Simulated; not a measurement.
# CH₂BrCl: one molecule under many settings

How do the results and run time of CH₂BrCl respond when the settings are drawn wide?

Program: an electronic-structure code, Gaussian basis. Level of theory: the settings change from run to run. These are calculated values, not measurements.

## Step 1: The geometry

An earlier PBE0-D4 in a triple-zeta def2 set relaxation fixed the geometry.

SMILES `ClCBr`, 5 atoms, charge 0, spin multiplicity 1.

Atoms are counted from 1 here; the program's logs count them from 0.

Bond lengths: Cl1–C2 1.755 Å, C2–Br3 1.930 Å, C2–H4 1.085 Å, C2–H5 1.085 Å. Angles: Cl1–C2–Br3 113.3°, Cl1–C2–H4 108.8°, Cl1–C2–H5 108.8°, Br3–C2–H4 107.1°, Br3–C2–H5 107.1°, H4–C2–H5 111.8°.

## Step 2: r2SCAN/cc-pVTZ-DK

This run has atoms shaken by 0.03 Å, a grid of angular degree 23.

Contents of in.yaml:

```yaml
crystal:
  periodic: [false, false, false]
  atoms:
    - {symbol: Cl, position_ang: [-1.630674, 0.112819, 0.527195]}
    - {symbol: C, position_ang: [0.036396, 0.032112, -0.199908]}
    - {symbol: Br, position_ang: [1.297799, -0.632095, 1.037516]}
    - {symbol: H, position_ang: [0.362736, 1.012703, -0.507727]}
    - {symbol: H, position_ang: [-0.100924, -0.650833, -0.964313]}
basis:
  gaussian: {orbitals: cc-pVTZ-DK, final_grid: {core_spheres: 8, valence_spheres: 7, degree: 23}}
hamiltonian: {xc: {name: r2SCAN}}
```

Command:

```sh
> dft run in.yaml --threads 4 --pin off --events-out ev --progress --plain --max-ram 10444MiB
```

Standard output:

```text
Functional definition: r2SCAN
  name "r2SCAN"
  cite "Furness, Kaplan, Ning, Perdew & Sun, J. Phys. Chem. Lett. 11, 8208 (2020) doi:10.1021/acs.jpclett.0c02405"
  cite "Furness, Kaplan, Ning, Perdew & Sun, J. Phys. Chem. Lett. 11, 9248 (2020) doi:10.1021/acs.jpclett.0c03077"
  parent r2scan
  parameter k0 = 0.174
  parameter k1 = 0.065
  parameter a1 = 4.9479
  exchange = r2scan_x(k0 = k0, k1 = k1, a1 = a1)
  correlation = r2scan_c
940 factors; their error is unknown
mean field evaluation 1: about -84547.0257 eV, gradient 3.9e1 eV
mean field evaluation 2: about -84540.3904 eV, gradient 6.1e1 eV
mean field evaluation 4: about -84550.4083 eV, gradient 1.5e0 eV
mean field evaluation 8: about -84550.4137 eV, gradient 2.4e-2 eV
mean field evaluation 16: about -84550.3946 eV, gradient 6.1e-5 eV
mean field -84550.39457685 eV, -3107.1696903835 hartree, gradient 6.1e-5 eV, S^2 0.000000; 0 other end points of the search recorded, 0 dependent functions left out
reference -84550.39458735 eV, -3107.1696907693 hartree; 30, 30 occupied and 105, 105 virtual orbitals, 940 factors
Total energy: -84550.39458735 eV, -3107.1696907693 hartree
Relativity: scalar
```

It took 0.9 s on 4 threads of Arm Neoverse V2, shared host.

## Step 3: r2SCAN/cc-pVDZ

Set apart from the defaults: atoms shaken by 0.15 Å, rVV10 dispersion.

Contents of in.yaml:

```yaml
crystal:
  periodic: [false, false, false]
  atoms:
    - {symbol: Cl, position_ang: [-1.699153, -0.014308, 0.490616]}
    - {symbol: C, position_ang: [-0.076285, -0.161152, -0.091206]}
    - {symbol: Br, position_ang: [1.457113, -0.333225, 1.059539]}
    - {symbol: H, position_ang: [0.130697, 1.267442, -0.391464]}
    - {symbol: H, position_ang: [0.194017, -0.513009, -1.143574]}
basis:
  gaussian: {orbitals: cc-pVDZ}
hamiltonian: {xc: {name: r2SCAN}, dispersion: rvv10}
output: {forces: true}
```

Same command.

Standard output, cut to the lines that bear on the results:

```text
Functional definition: r2SCAN+rVV10
  name "r2SCAN+rVV10"
  cite "Furness, Kaplan, Ning, Perdew & Sun, J. Phys. Chem. Lett. 11, 8208 (2020) doi:10.1021/acs.jpclett.0c02405"
  cite "Furness, Kaplan, Ning, Perdew & Sun, J. Phys. Chem. Lett. 11, 9248 (2020) doi:10.1021/acs.jpclett.0c03077"
  cite "Vydrov & Van Voorhis, J. Chem. Phys. 133, 244103 (2010) doi:10.1063/1.3521275"
  cite "Sabatini, Gorni & de Gironcoli, Phys. Rev. B 87, 041108(R) (2013) doi:10.1103/PhysRevB.87.041108"
  cite "Ning et al., Phys. Rev. B 106, 075422 (2022) doi:10.1103/PhysRevB.106.075422"
  parent "r2scan"
[...]
920 factors; their error is unknown
[...]
mean field -83631.51788907 eV, -3073.4015949444 hartree, gradient 6.4e-5 eV, S^2 0.000000; 0 other end points of the search recorded, 0 dependent functions left out
[...]
reference -83631.51789560 eV, -3073.4015951846 hartree; 30, 30 occupied and 39, 39 virtual orbitals, 920 factors
Total energy: -83631.51789560 eV, -3073.4015951846 hartree
Atom 0 at    -1.699153    -0.014308     0.490616 Å, force    -0.427873    -1.164008     0.345427 eV/Å
Atom 1 at    -0.076285    -0.161152    -0.091206 Å, force     2.055447     6.442780    -2.841218 eV/Å
Atom 2 at     1.457113    -0.333225     1.059539 Å, force    -0.165907    -0.798863     0.544191 eV/Å
Atom 3 at     0.130697     1.267442    -0.391464 Å, force    -0.435373    -3.975441     0.481682 eV/Å
Atom 4 at     0.194017    -0.513009    -1.143574 Å, force    -1.026293    -0.504468     1.469918 eV/Å
Dipole moment:     0.022838     0.042102    -0.254873 e Å
```

Wall time 1.7 s (4 threads of Arm Neoverse V2, shared host).

Largest force 7.335 eV/Å, dipole 1.25 D.

## Step 4: CCSD(T)/def2-mTZVPP

Contents of in.yaml:

```yaml
crystal:
  periodic: [false, false, false]
  atoms:
    - {symbol: Cl, position_ang: [-1.605331, 0.143731, 0.509972]}
    - {symbol: C, position_ang: [0.010478, 0.034482, -0.166866]}
    - {symbol: Br, position_ang: [1.322324, -0.616431, 1.090421]}
    - {symbol: H, position_ang: [0.327996, 1.024732, -0.475350]}
    - {symbol: H, position_ang: [-0.005568, -0.660315, -0.999677]}
basis:
  gaussian: {orbitals: def2-mTZVPP}
hamiltonian: {xc: {name: HF}}
correlation: {method: ccsd_t}
```

Launched as before.

Standard output, cut to the lines that bear on the results:

```text
Functional definition: HF
  name "HF"
  cite "Fock, Z. Phys. 61, 126 (1930) doi:10.1007/BF01340294"
  parent pbe
[...]
835 factors; integrals over basis functions are off by at most 8.6e-4 eV
[...]
mean field -83564.93681109 eV, -3070.9547854591 hartree, gradient 2.7e-6 eV, S^2 0.000000; 0 other end points of the search recorded, 0 dependent functions left out
15 core orbitals not correlated: weight in the atoms' cores, before any rotation towards them, 1.000 or more for the frozen orbitals, at most 0.000 for the correlated occupied ones
reference -83564.93681109 eV, -3070.9547854591 hartree; 15, 15 occupied and 62, 62 virtual orbitals, 835 factors
second order -14.42090766 eV of doubles, -0.00000000 eV of singles
cycle   1  -14.70540601 eV  change   -2.8e-1 eV  update   7.3e-2
[...]
cycle   8  -15.09247063 eV  change   -8.2e-6 eV  update   2.7e-5
perturbative correction -0.47525742 eV, -0.0174653879 hartree
Total energy: -83580.50453913 eV, -3071.5268889125 hartree
```

Run time: 1.1 s. Hardware: 4 threads of Arm Neoverse V2, shared host; peak memory 0.25 GiB.

T1 0.007.

## Step 5: PBEsol/def2-mTZVP

Set apart from the defaults: atoms shaken by 0.15 Å, relativity set to scalar.

Contents of in.yaml:

```yaml
crystal:
  periodic: [false, false, false]
  atoms:
    - {symbol: Cl, position_ang: [-1.613598, 0.069329, 0.561850]}
    - {symbol: C, position_ang: [-0.301420, -0.059886, -0.386154]}
    - {symbol: Br, position_ang: [1.348876, -0.698555, 1.058803]}
    - {symbol: H, position_ang: [0.295260, 1.128487, -0.374684]}
    - {symbol: H, position_ang: [0.112738, -0.722421, -0.752932]}
basis:
  gaussian: {orbitals: def2-mTZVP}
hamiltonian: {xc: {name: PBEsol}, pseudopotentials: {relativity: scalar}}
output: {forces: true}
```

Same command.

Standard output, cut to the lines that bear on the results:

```text
Functional definition: PBEsol
  name "PBEsol"
  cite "Perdew et al., Phys. Rev. Lett. 100, 136406 (2008) doi:10.1103/PhysRevLett.100.136406"
  cite "Perdew, Burke & Ernzerhof, Phys. Rev. Lett. 77, 3865 (1996) doi:10.1103/PhysRevLett.77.3865"
  parent pbesol
[...]
867 factors; their error is unknown
[...]
mean field -84256.95362379 eV, -3096.3859342600 hartree, gradient 2.0e-5 eV, S^2 0.000000; 0 other end points of the search recorded, 0 dependent functions left out
[...]
reference -84256.95365431 eV, -3096.3859353813 hartree; 30, 30 occupied and 53, 53 virtual orbitals, 867 factors
Total energy: -84256.95365431 eV, -3096.3859353813 hartree
Relativity: scalar
Atom 0 at    -1.613598     0.069329     0.561850 Å, force    -2.875846    -0.522616     0.626314 eV/Å
Atom 1 at    -0.301420    -0.059886    -0.386154 Å, force    -1.172717    16.284447     8.576454 eV/Å
Atom 2 at     1.348876    -0.698555     1.058803 Å, force    -0.019183     0.139510    -0.068191 eV/Å
Atom 3 at     0.295260     1.128487    -0.374684 Å, force    -1.769824    -3.618672    -1.084228 eV/Å
Atom 4 at     0.112738    -0.722421    -0.752932 Å, force     5.837570   -12.282669    -8.050348 eV/Å
Dipole moment:    -0.362950     0.202921    -0.343525 e Å
```

Wall time 0.55 s (4 threads of Arm Neoverse V2, shared host).

Largest force 18.442 eV/Å, dipole 2.59 D.

## Step 6: HSE06/aug-pcseg-2

This run has coordinates scaled by 1.12.

Contents of in.yaml:

```yaml
crystal:
  periodic: [false, false, false]
  atoms:
    - {symbol: Cl, position_ang: [-1.797971, 0.160979, 0.571169]}
    - {symbol: C, position_ang: [0.011735, 0.038620, -0.186890]}
    - {symbol: Br, position_ang: [1.481003, -0.690402, 1.221271]}
    - {symbol: H, position_ang: [0.367356, 1.147700, -0.532392]}
    - {symbol: H, position_ang: [-0.006236, -0.739553, -1.119639]}
basis:
  gaussian: {orbitals: aug-pcseg-2}
hamiltonian: {xc: {name: HSE06}}
```

Same command.

Standard output, cut to the lines that bear on the results:

```text
Functional definition: HSE06
  name "HSE06"
  cite "Heyd, Scuseria & Ernzerhof, J. Chem. Phys. 118, 8207 (2003) doi:10.1063/1.1564060"
  cite "Krukau, Vydrov, Izmaylov & Scuseria, J. Chem. Phys. 125, 224106 (2006) doi:10.1063/1.2404663"
  cite "Heyd & Scuseria, J. Chem. Phys. 120, 7274 (2004) doi:10.1063/1.1668634"
  cite "Ernzerhof & Perdew, J. Chem. Phys. 109, 3313 (1998) doi:10.1063/1.476928"
  cite "Perdew, Burke & Ernzerhof, Phys. Rev. Lett. 77, 3865 (1996) doi:10.1103/PhysRevLett.77.3865"
  parent pbe
[...]
  # The whole range is PBE's own exchange, as in plane waves. The composition of these papers is wPBEh.
[...]
1137 factors; their error is unknown
99 factors; integrals over basis functions are off by at most 1.3e-5 eV
[...]
mean field -83625.79483374 eV, -3073.1912765404 hartree, gradient 4.5e-5 eV, S^2 0.000000; 0 other end points of the search recorded, 0 dependent functions left out
reference -83625.79489408 eV, -3073.1912787579 hartree; 30, 30 occupied and 171, 171 virtual orbitals, 1137 factors
Total energy: -83625.79489408 eV, -3073.1912787579 hartree
```

Wall time 2.2 s (4 threads of Arm Neoverse V2, shared host); peak memory 0.53 GiB.

## Step 7: B97/x2c-TZVPPall

Options: charge +1, multiplicity 2, relativity set to none, the search for lower states set to light.

Contents of in.yaml:

```yaml
crystal:
  periodic: [false, false, false]
  atoms:
    - {symbol: Cl, position_ang: [-1.605331, 0.143731, 0.509972]}
    - {symbol: C, position_ang: [0.010478, 0.034482, -0.166866]}
    - {symbol: Br, position_ang: [1.322324, -0.616431, 1.090421]}
    - {symbol: H, position_ang: [0.327996, 1.024732, -0.475350]}
    - {symbol: H, position_ang: [-0.005568, -0.660315, -0.999677]}
basis:
  gaussian: {orbitals: x2c-TZVPPall}
total_charge: 1
magnetization: {spin_polarized: true, initial_magnetization: 1}
hamiltonian: {xc: {name: B97}, pseudopotentials: {relativity: none}}
scf: {lower_state_search: light}
```

Launched as before.

Standard output, cut to the lines that bear on the results:

```text
Functional definition: B97
  name "B97"
  cite "Becke, J. Chem. Phys. 107, 8554 (1997) doi:10.1063/1.475007"
[...]
      + integral(e_c_pw_opposite_spin*poly(b97_u_opposite, cos0, cos1, cos2))
1002 factors; their error is unknown
[...]
mean field -83183.10501904 eV, -3056.9227259161 hartree, gradient 4.5e-6 eV, S^2 0.752588; 6 other end points of the search recorded, 0 dependent functions left out
reference -83183.10503784 eV, -3056.9227266070 hartree; 30, 29 occupied and 119, 120 virtual orbitals, 1002 factors
WARN: the results are in doubt because the basis set is contracted for relativity, which is off
Total energy: -83183.10503784 eV, -3056.9227266070 hartree
In doubt: the basis set is contracted for relativity, which is off
```

Wall time 17 s (4 threads of Arm Neoverse V2, shared host); peak memory 0.74 GiB.

⟨S²⟩ 0.753. The log holds a warning on this run.

## Step 8: r2SCAN0/def2-TZVPP

This run has coordinates scaled by 1.12, D3(BJ) dispersion, the search for lower states set to full.

Contents of in.yaml:

```yaml
crystal:
  periodic: [false, false, false]
  atoms:
    - {symbol: Cl, position_ang: [-1.797971, 0.160979, 0.571169]}
    - {symbol: C, position_ang: [0.011735, 0.038620, -0.186890]}
    - {symbol: Br, position_ang: [1.481003, -0.690402, 1.221271]}
    - {symbol: H, position_ang: [0.367356, 1.147700, -0.532392]}
    - {symbol: H, position_ang: [-0.006236, -0.739553, -1.119639]}
basis:
  gaussian: {orbitals: def2-TZVPP}
hamiltonian: {xc: {name: r2SCAN0}, dispersion: d3bj}
scf: {lower_state_search: full}
output: {forces: true}
```

Launched as before.

Standard output, cut to the lines that bear on the results:

```text
Warning: the engine holds no damping parameters fitted to this dispersion correction and functional, so the run takes those fitted to r2scan0 beside the three-body term, which d3bj leaves out (hamiltonian.dispersion, under Limitations)
Functional definition: r2SCAN0
  name "r2SCAN0"
  cite "Bursch, Neugebauer, Ehlert & Grimme, J. Chem. Phys. 156, 134105 (2022) doi:10.1063/5.0086040"
  cite "Furness, Kaplan, Ning, Perdew & Sun, J. Phys. Chem. Lett. 11, 8208 (2020) doi:10.1021/acs.jpclett.0c02405"
  cite "Furness, Kaplan, Ning, Perdew & Sun, J. Phys. Chem. Lett. 11, 9248 (2020) doi:10.1021/acs.jpclett.0c03077"
  parent r2scan
[...]
1036 factors; their error is unknown
[...]
mean field -83635.78486561 eV, -3073.5584034401 hartree, gradient 3.3e-5 eV, S^2 0.000000; 0 other end points of the search recorded, 0 dependent functions left out
[...]
reference -83635.78487255 eV, -3073.5584036952 hartree; 30, 30 occupied and 119, 119 virtual orbitals, 1036 factors
Total energy: -83635.81639596 eV, -3073.5595621589 hartree
Atom 0 at    -1.797971     0.160979     0.571169 Å, force     3.152428    -0.249917    -1.202332 eV/Å
Atom 1 at     0.011735     0.038620    -0.186890 Å, force     0.047867     0.310631    -1.028734 eV/Å
Atom 2 at     1.481003    -0.690402     1.221271 Å, force    -2.084423     0.983255    -1.833853 eV/Å
Atom 3 at     0.367356     1.147700    -0.532392 Å, force    -1.058129    -3.048775     1.246209 eV/Å
Atom 4 at    -0.006236    -0.739553    -1.119639 Å, force    -0.057744     2.004806     2.818709 eV/Å
Dipole moment:     0.096805     0.104896    -0.398693 e Å
```

It took 2.2 s on 4 threads of Arm Neoverse V2, shared host; peak memory 0.35 GiB.

Largest force 3.459 eV/Å, dipole 2.03 D.

## Step 9: wB97X-V/cc-pVDZ

This run has unrestricted orbitals.

Contents of in.yaml:

```yaml
crystal:
  periodic: [false, false, false]
  atoms:
    - {symbol: Cl, position_ang: [-1.605331, 0.143731, 0.509972]}
    - {symbol: C, position_ang: [0.010478, 0.034482, -0.166866]}
    - {symbol: Br, position_ang: [1.322324, -0.616431, 1.090421]}
    - {symbol: H, position_ang: [0.327996, 1.024732, -0.475350]}
    - {symbol: H, position_ang: [-0.005568, -0.660315, -0.999677]}
basis:
  gaussian: {orbitals: cc-pVDZ}
magnetization: {spin_polarized: true, initial_magnetization: 0}
hamiltonian: {xc: {name: wB97X-V}}
output: {forces: true}
```

Launched as before.

Standard output, cut to the lines that bear on the results:

```text
Functional definition: wB97X-V
  name "wB97X-V"
  cite "Mardirossian & Head-Gordon, Phys. Chem. Chem. Phys. 16, 9904 (2014) doi:10.1039/C3CP54374A"
  cite "Becke, J. Chem. Phys. 107, 8554 (1997) doi:10.1063/1.475007"
  cite "Vydrov & Van Voorhis, J. Chem. Phys. 133, 244103 (2010) doi:10.1063/1.3521275"
[...]
      + integral(e_c_pw_opposite_spin*poly(b97_u_opposite, cos0, cos1)) + vv10(b, c)
729 factors; integrals over basis functions are off by at most 1.1e-3 eV
171 factors; integrals over basis functions are off by at most 5.6e-6 eV
[...]
mean field -83629.26003523 eV, -3073.3186203461 hartree, gradient 1.5e-5 eV, S^2 0.000000; 0 other end points of the search recorded, 0 dependent functions left out
[...]
reference -83629.26003405 eV, -3073.3186203029 hartree; 30, 30 occupied and 39, 39 virtual orbitals, 729 factors
Total energy: -83629.26003405 eV, -3073.3186203029 hartree
Atom 0 at    -1.605331     0.143731     0.509972 Å, force    -0.317615     0.018761     0.141764 eV/Å
Atom 1 at     0.010478     0.034482    -0.166866 Å, force     0.174944    -0.114713     0.257361 eV/Å
Atom 2 at     1.322324    -0.616431     1.090421 Å, force     0.038980    -0.024893     0.055200 eV/Å
Atom 3 at     0.327996     1.024732    -0.475350 Å, force     0.107924     0.343713    -0.139012 eV/Å
Atom 4 at    -0.005568    -0.660315    -0.999677 Å, force    -0.004234    -0.222869    -0.315313 eV/Å
Dipole moment:     0.082040     0.082728    -0.318056 e Å
```

It took 3.1 s on 4 threads of Arm Neoverse V2, shared host; peak memory 0.29 GiB.

Largest force 0.386 eV/Å, dipole 1.63 D, ⟨S²⟩ 0.000.

## Step 10: B97/cc-pVTZ-DK

This run has charge +1, multiplicity 2, atoms shaken by 0.15 Å, relativity set to scalar.

Contents of in.yaml:

```yaml
crystal:
  periodic: [false, false, false]
  atoms:
    - {symbol: Cl, position_ang: [-1.702342, 0.207431, 0.638528]}
    - {symbol: C, position_ang: [0.287583, 0.105318, -0.232860]}
    - {symbol: Br, position_ang: [1.364082, -0.673890, 1.187251]}
    - {symbol: H, position_ang: [0.359304, 0.695684, -0.537846]}
    - {symbol: H, position_ang: [-0.034285, -0.902379, -1.090382]}
basis:
  gaussian: {orbitals: cc-pVTZ-DK}
total_charge: 1
magnetization: {spin_polarized: true, initial_magnetization: 1}
hamiltonian: {xc: {name: B97}, pseudopotentials: {relativity: scalar}}
```

Same command.

Standard output, cut to the lines that bear on the results:

```text
Functional definition: B97
  name "B97"
  cite "Becke, J. Chem. Phys. 107, 8554 (1997) doi:10.1063/1.475007"
[...]
      + integral(e_c_pw_opposite_spin*poly(b97_u_opposite, cos0, cos1, cos2))
979 factors; their error is unknown
[...]
mean field -84527.11287020 eV, -3106.3141034448 hartree, gradient 9.8e-6 eV, S^2 0.762135; 7 other end points of the search recorded, 0 dependent functions left out
reference -84527.11288949 eV, -3106.3141041537 hartree; 30, 29 occupied and 105, 106 virtual orbitals, 979 factors
Total energy: -84527.11288949 eV, -3106.3141041537 hartree
Relativity: scalar
```

Run time: 14 s. Hardware: 4 threads of Arm Neoverse V2, shared host; peak memory 0.69 GiB.

⟨S²⟩ 0.762.

## Step 11: All runs side by side

| level | charge | multiplicity | geometry | functions | energy (eV) | time |
| --- | --- | --- | --- | --- | --- | --- |
| r2SCAN/cc-pVTZ-DK | 0 | 1 | shaken | 135 | -84550.395 | 0.9 s |
| r2SCAN/cc-pVDZ | 0 | 1 | shaken | 69 | -83631.518 | 1.7 s |
| CCSD(T)/def2-mTZVPP | 0 | 1 | relaxed | 92 | -83580.505 | 1.1 s |
| PBEsol/def2-mTZVP | 0 | 1 | shaken | 83 | -84256.954 | 0.55 s |
| HSE06/aug-pcseg-2 | 0 | 1 | scaled | 201 | -83625.795 | 2.2 s |
| B97/x2c-TZVPPall | 1 | 2 | relaxed | 149 | -83183.105 | 17 s |
| r2SCAN0/def2-TZVPP | 0 | 1 | scaled | 149 | -83635.816 | 2.2 s |
| wB97X-V/cc-pVDZ | 0 | 1 | relaxed | 69 | -83629.260 | 3.1 s |
| B97/cc-pVTZ-DK | 1 | 2 | shaken | 135 | -84527.113 | 14 s |

## Step 12: Results

| quantity | value |
| --- | --- |
| runs | 9 |
| quickest | PBEsol/def2-mTZVP, 0.55 s |
| slowest | B97/x2c-TZVPPall, 17 s |
| spread of total energies, same state and geometry | 48.8 eV |

In words: B97/x2c-TZVPPall took 30 times as long as PBEsol/def2-mTZVP. The jobs differ in tasks and options as well as level. At the PBE0-D4/def2-TZVP geometry and in the same state, runs without warnings or point charges leave forces up to 0.39 eV/Å (wB97X-V/cc-pVDZ), against 18.4 eV/Å where the atoms were moved.
